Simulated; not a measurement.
# Fe: energy against volume, part 2 of 2

Aim, for Fe: follow the energy without spin against volume.

DFT PBE, scalar-relativistic, plane waves, PAW.

## 7. V/V0 = 1, start: no spin polarisation

input.yaml reads:

```yaml
crystal:
  lattice:
    - [0.0, 1.9417396906, 1.9651051623]
    - [1.4984397099, 0.0, 1.9651051623]
    - [1.4984397099, 1.9417396906, 0.0]
  atoms:
    - { symbol: Fe, position: [0.0, 0.0, 0.0] }
basis:
  ecutwfc: 420
kpoints:
  mp_grid: { grid: [20, 20, 20] }
hamiltonian:
  xc: pbe
scf:
  occupations: { method: gaussian, width: 0.1 }
  lower_state_search: "off"
output:
  forces: true
  stress: true
  eigenvalues: true
  write_density: true
  write_potential: true
  elf: true
  volumetric_format: npy
```

On the command line:

```bash
> dft run input.yaml --threads 1 --pin off --max-ram 2560MiB --backend cpu --events-out ev --progress --plain --runs-dir out
```

What it wrote:

```text
[... 29 lines left out ...]
SCF 1 converged in 6 iterations: F = -4480.002348 eV  dr2 = 1.01e-8
SCF converged after 6 iterations
Free energy (F): -4480.002348 eV
Harris-Foulkes:  -4480.002348 eV  (|F-HF|=9.48e-9)
Internal energy: -4479.985810 eV  (E = F + TS)
E sigma→0 (E₀):  -4479.994079 eV
Entropy (-TS):   -0.016538 eV (-16.538 meV/atom)
Fermi energy:    18.447651 eV
--- Per-component energies (eV) ---
  E_band       = -215.452946
  E_kinetic    = 351.080393
  E_local      = -2068.891994  (includes V_loc(G=0)·N_el)
  E_nonlocal   = 215.494911
  E_hartree    = 867.355329
  E_xc         = -117.990193
  E_vxc        = -151.954784  (∫ρ·V_xc dr)
  E_paw        = -1364.150245  (= ΣΔE_a)
  E_vpaw       = -295.892830  (= ΣTr[D̂ρ^β])
  E_aug_tail   = 0.000967  (compensation charges beyond the density's cutoff)
  E_ewald      = -2362.884979
  E_smearing   = -0.016538  (= −TS)
  E_closure    = 0.000000  (closes the sum)
  Σ components = -4480.002348   (vs F -4480.002348, Δ=0.00e0)
--- Forces (eV/Å), atoms counted from 1 ---
  atom   1  Fe     0.00000000     0.00000000    -0.00000000
  max |Σ_I F_I| component: 1.23e-31 eV/Å
--- Stress (GPa, compression-positive) ---
       -4.218052       0.000000      -0.000000
        0.000000     -26.367432      -0.000000
       -0.000000      -0.000000     -28.672436
  P = ⅓ Tr σ = -19.7526 GPa (-197.526 kbar)
--- Band table (eV; the first three rows and the last of 1166) ---
  k-point 0: bands = ["-68.6589", "-34.4672", "-34.4665", "-34.4661", "9.9574", "16.6797", "16.7966", "17.1962", "18.1365", "18.6233", "41.5239", "43.0375"]
  k-point 1: bands = ["-68.6570", "-34.4772", "-34.4700", "-34.4664", "10.0590", "16.6880", "16.8033", "17.2072", "18.1178", "18.6093", "41.2537", "42.7068"]
  k-point 2: bands = ["-68.6514", "-34.5078", "-34.4791", "-34.4663", "10.3593", "16.6903", "16.7973", "17.2819", "18.0695", "18.5759", "40.1196", "42.0429"]
  k-point 1165: bands = ["-68.5790", "-34.8691", "-34.6153", "-34.4890", "13.9985", "15.3110", "18.7423", "18.8377", "19.2278", "19.6822", "26.6319", "35.4901"]
```

Wall time 10 s (1 thread of Arm Neoverse V2, shared host); peak memory 0.43 GiB.

The maps below are laid out on this run's own conventional cell (a, b, c = 2.997, 3.883, 3.930 Å).

Density in a lattice plane of the grid's cell (edges 3.00 and 3.93 Å, at 0.000 of the third edge), which holds Fe.

Values in e/Å³, 12 rows by 10 columns:
```
17.83 10.39  2.56  0.52  0.26  0.23  0.27  0.51  2.56 10.41
 3.36  2.15  0.76  0.37  0.28  0.26  0.28  0.37  0.76  2.14
 0.43  0.41  0.37  0.37  0.41  0.43  0.41  0.37  0.37  0.41
 0.26  0.28  0.37  0.76  2.15  3.36  2.14  0.76  0.37  0.28
 0.23  0.26  0.52  2.56 10.39 17.83 10.41  2.56  0.51  0.27
 0.22  0.27  0.66  4.38 19.62 35.56 19.62  4.38  0.66  0.27
 0.23  0.27  0.51  2.56 10.41 17.83 10.39  2.56  0.52  0.26
 0.26  0.28  0.37  0.76  2.14  3.36  2.15  0.76  0.37  0.28
 0.43  0.41  0.37  0.37  0.41  0.43  0.41  0.37  0.37  0.41
 3.36  2.14  0.76  0.37  0.28  0.26  0.28  0.37  0.76  2.15
17.83 10.41  2.56  0.51  0.27  0.23  0.26  0.52  2.56 10.39
35.56 19.62  4.38  0.66  0.27  0.22  0.27  0.66  4.38 19.62
```
Columns run along the first of these edges and rows up along the second, over one cell in 10 and 12 even steps from the bottom left corner. Atoms in the plane (fractional): Fe at (0.00, 0.00), Fe at (0.50, 0.50).

ELF in the same plane.

Ten even steps from ' ' (0.14) to '@' (0.90):
```
@@%%##==::      ..::..      ::==##%%
##**++--..    ..::::::..    ..--++**
==--::..    ..::::::::::..    ..::--
....      ..................      ..
      ........          ........    
..........      ......      ........
::::::..    ..::--==--::..    ..::::
::::..    ..--++**##**++--..    ..::
::..      ::==##%%@@%%##==::      ..
::..      ::++##@@@@@@##++::      ..
::..      ::==##%%@@%%##==::      ..
::::..    ..--++**##**++--..    ..::
::::::..    ..::--==--::..    ..::::
..........      ......      ........
      ........          ........    
....      ..................      ..
==--::..    ..::::::::::..    ..::--
##**++--..    ..::::::..    ..--++**
@@%%##==::      ..::..      ::==##%%
@@@@##++::      ..::..      ::++##@@
```
Columns run along the first of these edges and rows up along the second, over one cell in 18 and 20 even steps from the bottom left corner. Atoms in the plane (fractional): Fe at (0.00, 0.00), Fe at (0.50, 0.50).

Both are smooth fields of the valence electrons: close to the nuclei they are not physical.

Result: -4479.9941 eV/atom at zero smearing, pressure -19.75 GPa and no gap on the mesh.

## 8. V/V0 = 1.04, start: no spin polarisation

input.yaml reads:

```yaml
crystal:
  lattice:
    - [0.0, 1.9672918273, 1.9909647747]
    - [1.5181582831, 0.0, 1.9909647747]
    - [1.5181582831, 1.9672918273, 0.0]
  atoms:
    - { symbol: Fe, position: [0.0, 0.0, 0.0] }
basis:
  ecutwfc: 420
kpoints:
  mp_grid: { grid: [20, 20, 20] }
hamiltonian:
  xc: pbe
scf:
  occupations: { method: gaussian, width: 0.1 }
  lower_state_search: "off"
output:
  forces: true
  stress: true
  eigenvalues: true
```

On the command line:

```bash
> dft run input.yaml --threads 1 --pin off --max-ram 2560MiB --backend cpu --events-out ev --progress --plain --runs-dir out
```

What it wrote:

```text
Warning: RAYON_NUM_THREADS=1 ignored (pool sized by the plan → 1); use --threads N
[... 8 set-up lines as earlier in the session ...]
Crystal: 1 atoms, lattice volume = 11.893 Å³
Basis set: ecut = 420 eV, 233 PW (Γ), exchange–correlation on 40×36×36 points (8 copies of the dense FFT grid, shifted against one another)
Bands: 12, of which v1, the nominal top of the filled ones, is band 8 counted from 1 (7 counted from 0)
[... 1 set-up line as earlier in the session ...]
Space group: Fmmm (ITA 69), of the structure as read, at distance tolerance 2.3e-5 Å
k-points: 1166 of 8000
[... 6 set-up lines as earlier in the session ...]
SCF iter   1: F=—  HF=-4479.936567 eV  |F-HF|=—  |Δ(HF+E_count)|=         —  Δρ=3.92e-3  dr2=3.18e-4  ethr=1.77e-3  ⟨swp⟩=4.6  Hψ=69920  notcnv=0
preconditioner: auto → none  [metal: Δε(μ)=0.000 eV  Ē_g=9.397 eV  σ=0.100 eV  W_gap=0.00  n_scr=0 (ndim 8)  ℏωp=30.5 eV  f_vac=0.000  D(μ)=3.49/eV (n_scr^D=78)]
SCF iter   2: F=—  HF=-4479.936697 eV  |F-HF|=—  |Δ(HF+E_count)|=   1.30e-4  Δρ=1.81e-3  dr2=6.12e-5  ethr=1.99e-6  ⟨swp⟩=1.9  Hψ=27378  notcnv=0
SCF iter   3: F=—  HF=-4479.936731 eV  |F-HF|=—  |Δ(HF+E_count)|=   3.32e-5  Δρ=4.33e-4  dr2=6.78e-6  ethr=3.83e-7  ⟨swp⟩=2.1  Hψ=21354  notcnv=0
SCF iter   4: F=—  HF=-4479.936729 eV  |F-HF|=—  |Δ(HF+E_count)|=   1.26e-6  Δρ=1.60e-4  dr2=7.59e-7  ethr=4.24e-8  ⟨swp⟩=1.5  Hψ=16121  notcnv=0
iter 5 did not close the SCF: its close was put off for the readings that it lacked (scf_convergence_deferred on its scf_iter line)
SCF iter   5: F=-4479.936729 eV  HF=-4479.936729 eV  |F-HF|=1.22e-8  |Δ(HF+E_count)|=   1.95e-7  Δρ=1.96e-5  dr2=9.80e-9  ethr=4.74e-9  ⟨swp⟩=1.0  Hψ=13972  notcnv=0
SCF iter   6: F=-4479.936729 eV  HF=-4479.936729 eV  |F-HF|=1.12e-9  |Δ(HF+E_count)|=   1.35e-8  Δρ=1.02e-5  dr2=2.76e-9  ethr=6.12e-11  ⟨swp⟩=1.9  Hψ=44821  notcnv=0
SCF 1 converged in 6 iterations: F = -4479.936729 eV  dr2 = 2.76e-9
SCF converged after 6 iterations
Free energy (F): -4479.936729 eV
Harris-Foulkes:  -4479.936729 eV  (|F-HF|=1.12e-9)
Internal energy: -4479.919202 eV  (E = F + TS)
E sigma→0 (E₀):  -4479.927965 eV
Entropy (-TS):   -0.017527 eV (-17.527 meV/atom)
Fermi energy:    17.573180 eV
--- Per-component energies (eV) ---
  E_band       = -228.246504
  E_kinetic    = 349.878088
  E_local      = -2116.873117  (includes V_loc(G=0)·N_el)
  E_nonlocal   = 215.971324
  E_hartree    = 885.124681
  E_xc         = -117.532976
  E_vxc        = -151.332730  (∫ρ·V_xc dr)
  E_paw        = -1364.293269  (= ΣΔE_a)
  E_vpaw       = -296.140570  (= ΣTr[D̂ρ^β])
  E_aug_tail   = 0.000754  (compensation charges beyond the density's cutoff)
  E_ewald      = -2332.194687
  E_smearing   = -0.017527  (= −TS)
  E_closure    = -0.000000  (closes the sum)
  Σ components = -4479.936729   (vs F -4479.936729, Δ=0.00e0)
--- Forces (eV/Å), atoms counted from 1 ---
  atom   1  Fe     0.00000000     0.00000000    -0.00000000
  max |Σ_I F_I| component: 7.70e-34 eV/Å
--- Stress (GPa, compression-positive) ---
      -11.801780       0.000000       0.000000
        0.000000     -31.997798       0.000000
        0.000000       0.000000     -34.029287
  P = ⅓ Tr σ = -25.9430 GPa (-259.430 kbar)
--- Band table (eV; the first three rows and the last of 1166) ---
  k-point 0: bands = ["-69.4821", "-35.3216", "-35.3202", "-35.3197", "9.3096", "15.9014", "16.0125", "16.3896", "17.2823", "17.7406", "40.3306", "41.7955"]
  k-point 1: bands = ["-69.4805", "-35.3297", "-35.3236", "-35.3202", "9.4081", "15.9093", "16.0190", "16.4001", "17.2649", "17.7275", "40.0424", "41.4524"]
  k-point 2: bands = ["-69.4758", "-35.3563", "-35.3316", "-35.3201", "9.6994", "15.9118", "16.0136", "16.4710", "17.2197", "17.6961", "38.8485", "40.7959"]
  k-point 1165: bands = ["-69.4147", "-35.6715", "-35.4509", "-35.3402", "13.3427", "14.6086", "17.8495", "17.9395", "18.3482", "18.7374", "25.4043", "34.2897"]
```

Run time: 7.8 s. Hardware: 1 thread of Arm Neoverse V2, shared host; peak memory 0.45 GiB.

Read-out: -4479.9280 eV/atom at zero smearing, pressure -25.94 GPa and no gap on the mesh.

## 9. V/V0 = 1.1, start: no spin polarisation

Changes to input.yaml since step 8:

```diff
@@ -2,5 +2,5 @@
   lattice:
-    - [0.0, 1.9672918273, 1.9909647747]
-    - [1.5181582831, 0.0, 1.9909647747]
-    - [1.5181582831, 1.9672918273, 0.0]
+    - [0.0, 2.004419272, 2.0285389838]
+    - [1.5468095167, 0.0, 2.0285389838]
+    - [1.5468095167, 2.004419272, 0.0]
   atoms:
```

On the command line:

```bash
> dft run input.yaml --threads 1 --pin off --max-ram 2560MiB --backend cpu --events-out ev --progress --plain --runs-dir out
```

What it wrote:

```text
[... 29 lines left out ...]
SCF 1 converged in 6 iterations: F = -4479.810244 eV  dr2 = 9.40e-9
SCF converged after 6 iterations
Free energy (F): -4479.810244 eV
Harris-Foulkes:  -4479.810244 eV  (|F-HF|=5.44e-9)
Internal energy: -4479.791196 eV  (E = F + TS)
E sigma→0 (E₀):  -4479.800720 eV
Entropy (-TS):   -0.019049 eV (-19.049 meV/atom)
Fermi energy:    16.379853 eV
--- Per-component energies (eV) ---
  E_band       = -245.712614
  E_kinetic    = 348.306718
  E_local      = -2185.042896  (includes V_loc(G=0)·N_el)
  E_nonlocal   = 216.706298
  E_hartree    = 910.678127
  E_xc         = -116.901159
  E_vxc        = -150.472933  (∫ρ·V_xc dr)
  E_paw        = -1364.543108  (= ΣΔE_a)
  E_vpaw       = -296.566626  (= ΣTr[D̂ρ^β])
  E_aug_tail   = 0.000751  (compensation charges beyond the density's cutoff)
  E_ewald      = -2288.995926
  E_smearing   = -0.019049  (= −TS)
  E_closure    = 0.000000  (closes the sum)
  Σ components = -4479.810244   (vs F -4479.810244, Δ=0.00e0)
--- Forces (eV/Å), atoms counted from 1 ---
  atom   1  Fe    -0.00000000    -0.00000000     0.00000000
  max |Σ_I F_I| component: 2.96e-31 eV/Å
--- Stress (GPa, compression-positive) ---
      -20.336492       0.000000       0.000000
        0.000000     -38.002642      -0.000000
        0.000000      -0.000000     -39.688127
  P = ⅓ Tr σ = -32.6758 GPa (-326.758 kbar)
--- Band table (eV; the first three rows and the last of 1166) ---
  k-point 0: bands = ["-70.6071", "-36.4848", "-36.4829", "-36.4821", "8.4361", "14.8369", "14.9401", "15.2871", "16.1155", "16.5361", "38.6793", "40.0752"]
  k-point 1: bands = ["-70.6058", "-36.4909", "-36.4860", "-36.4827", "8.5304", "14.8443", "14.9462", "15.2969", "16.0998", "16.5241", "38.3647", "39.7145"]
  k-point 2: bands = ["-70.6022", "-36.5126", "-36.4928", "-36.4827", "8.8095", "14.8470", "14.9416", "15.3627", "16.0588", "16.4954", "37.0873", "39.0696"]
  k-point 1165: bands = ["-70.5545", "-36.7711", "-36.5910", "-36.4998", "12.4448", "13.6458", "16.6319", "16.7147", "17.1564", "17.4505", "23.7302", "32.6339"]
```

It took 7.9 s on 1 thread of Arm Neoverse V2, shared host; peak memory 0.46 GiB.

Read-out: -4479.8007 eV/atom at zero smearing, pressure -32.68 GPa and no gap on the mesh.

## 10. V/V0 = 1.18, start: no spin polarisation

Changes to input.yaml since step 9:

```diff
@@ -2,5 +2,5 @@
   lattice:
-    - [0.0, 2.004419272, 2.0285389838]
-    - [1.5468095167, 0.0, 2.0285389838]
-    - [1.5468095167, 2.004419272, 0.0]
+    - [0.0, 2.0518786712, 2.0765694746]
+    - [1.5834339153, 0.0, 2.0765694746]
+    - [1.5834339153, 2.0518786712, 0.0]
   atoms:
```

On the command line:

```bash
> dft run input.yaml --threads 1 --pin off --max-ram 2560MiB --backend cpu --events-out ev --progress --plain --runs-dir out
```

What it wrote:

```text
[... 28 lines left out ...]
SCF 1 converged in 6 iterations: F = -4479.606266 eV  dr2 = 9.02e-9
SCF converged after 6 iterations
Free energy (F): -4479.606266 eV
Harris-Foulkes:  -4479.606266 eV  (|F-HF|=1.32e-8)
Internal energy: -4479.585133 eV  (E = F + TS)
E sigma→0 (E₀):  -4479.595699 eV
Entropy (-TS):   -0.021133 eV (-21.133 meV/atom)
Fermi energy:    14.976997 eV
--- Per-component energies (eV) ---
  E_band       = -266.255275
  E_kinetic    = 346.575525
  E_local      = -2269.591077  (includes V_loc(G=0)·N_el)
  E_nonlocal   = 217.691023
  E_hartree    = 942.856820
  E_xc         = -116.148790
  E_vxc        = -149.448744  (∫ρ·V_xc dr)
  E_paw        = -1364.917239  (= ΣΔE_a)
  E_vpaw       = -297.197707  (= ΣTr[D̂ρ^β])
  E_aug_tail   = 0.000673  (compensation charges beyond the density's cutoff)
  E_ewald      = -2236.052069
  E_smearing   = -0.021133  (= −TS)
  E_closure    = 0.000000  (closes the sum)
  Σ components = -4479.606266   (vs F -4479.606266, Δ=0.00e0)
--- Forces (eV/Å), atoms counted from 1 ---
  atom   1  Fe     0.00000000     0.00000000     0.00000000
  max |Σ_I F_I| component: 1.23e-32 eV/Å
--- Stress (GPa, compression-positive) ---
      -27.848624       0.000000       0.000000
        0.000000     -42.753805      -0.000000
        0.000000      -0.000000     -44.069827
  P = ⅓ Tr σ = -38.2241 GPa (-382.241 kbar)
--- Band table (eV; the first three rows and the last of 1166) ---
  k-point 0: bands = ["-71.9312", "-37.8484", "-37.8459", "-37.8447", "7.4242", "13.5817", "13.6759", "13.9883", "14.7422", "15.1201", "36.7005", "38.0106"]
  k-point 1: bands = ["-71.9303", "-37.8525", "-37.8487", "-37.8454", "7.5136", "13.5886", "13.6815", "13.9973", "14.7283", "15.1094", "36.3512", "37.6282"]
  k-point 2: bands = ["-71.9276", "-37.8691", "-37.8542", "-37.8456", "7.7782", "13.5915", "13.6778", "14.0572", "14.6920", "15.0837", "34.9730", "36.9986"]
  k-point 1165: bands = ["-71.8928", "-38.0700", "-37.9304", "-37.8596", "11.3844", "12.5074", "15.2017", "15.2761", "15.7670", "15.9409", "21.7646", "30.6616"]
```

It took 8.1 s on 1 thread of Arm Neoverse V2, shared host; peak memory 0.47 GiB.

This run gives -4479.5957 eV/atom at zero smearing, pressure -38.22 GPa and no gap on the mesh.

## 11. What the volume changes

The cell is scaled evenly at fixed fractional positions; V0 is the volume of the base cell. Start: no spin polarisation.

| V/V0 | energy above the lowest (meV/atom) | pressure (GPa) |
| --- | --- | --- |
| 0.80 | 177 | 49.4 |
| 0.86 | 34.5 | 19.3 |
| 0.92 | 0.00 | -1.6 |
| 0.96 | 20.2 | -11.8 |
| 1.00 | 66.2 | -19.8 |
| 1.04 | 132 | -25.9 |
| 1.10 | 260 | -32.7 |
| 1.18 | 465 | -38.2 |

## 12. Summary of results

What follows sums up all 2 parts.

```
                                  quantity        value
lowest point, start “no spin polarisation”  V/V0 = 0.92
```

For the start “no spin polarisation” the lowest point lies at V/V0 = 0.92. The pressure passes through zero near V/V0 = 0.915, about 10.47 Å³/atom. The base cell is magnetic, so this curve without spin is not the ground state's. 
